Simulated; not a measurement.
# Rh: the cost of one run

Program: an electronic-structure code. Level of theory: DFT PBE, scalar-relativistic, plane waves, PAW. These are calculated values, not measurements.

3 further runs of the same task are left out: 1 for a known fault of the program, 1 that didn't finish, 1 set aside as unsound or not needed.

### 1 The structure to begin with

It takes space group P6_3/mmc (No. 194, hexagonal). The conventional cell has a = 2.492 Å, b = 2.492 Å, c = 8.093 Å, α = 90.00°, β = 90.00°, γ = 120.00°. Co (site symmetry -3m) is surrounded by 12 Co at 2.48 to 2.49 Å. Co (site symmetry -6m2) is surrounded by 12 Co at 2.48 to 2.49 Å.

Coordinates:

```cif
data_structure
_symmetry_space_group_name_H-M 'P6_3/mmc'
_symmetry_Int_Tables_number 194
_cell_length_a 2.4916
_cell_length_b 2.4916
_cell_length_c 8.0933
_cell_angle_alpha 90.000
_cell_angle_beta 90.000
_cell_angle_gamma 120.000
_cell_volume 43.51
loop_
_atom_site_label
_atom_site_type_symbol
_atom_site_symmetry_multiplicity
_atom_site_Wyckoff_symbol
_atom_site_fract_x
_atom_site_fract_y
_atom_site_fract_z
_atom_site_occupancy
Co1 Co 2 a 0.00000 0.00000 0.00000 1
Co2 Co 2 c 0.33333 0.66667 0.25000 1
```

It goes back to an entry of the Materials Project.

It is the result of an earlier relaxation at this level (volume 10.88 Å³/atom; gap on the mesh: none (metal), site moments up to 1.7 μB).

### 2 The substitution Co → Rh

The start of Rh: fractional positions of relaxed Co, cell scaled by 1.084, a guess from tabulated radii.

### 3 A first look at the start (Rh)

Contents of input.yaml:

```yaml
crystal:
  lattice:
    - [2.7006548363, 0.0, 0.0]
    - [-1.3503274182, 2.3388356951, 0.0]
    - [0.0, 0.0, 8.7723954695]
  atoms:
    - { symbol: Rh, position: [0.0, 0.0, 0.0] }
    - { symbol: Rh, position: [0.3333333333, 0.6666666667, 0.25] }
    - { symbol: Rh, position: [0.0, 0.0, 0.5] }
    - { symbol: Rh, position: [0.6666666667, 0.3333333333, 0.75] }
basis:
  ecutwfc: 420
kpoints:
  mp_grid: { grid: [6, 6, 2] }
hamiltonian:
  xc: pbe
scf:
  occupations: { method: gaussian, width: 0.1 }
output:
  forces: true
  stress: true
  eigenvalues: true
```

Run with:

```
$ dft run input.yaml --threads 1 --pin off --max-ram 2560MiB --backend cpu --events-out ev --progress --plain --runs-dir out
```

What time and memory should one allow on 1 thread of Arm Neoverse V2, shared host?

About 1.3 s, with a peak of 0.3 GiB.
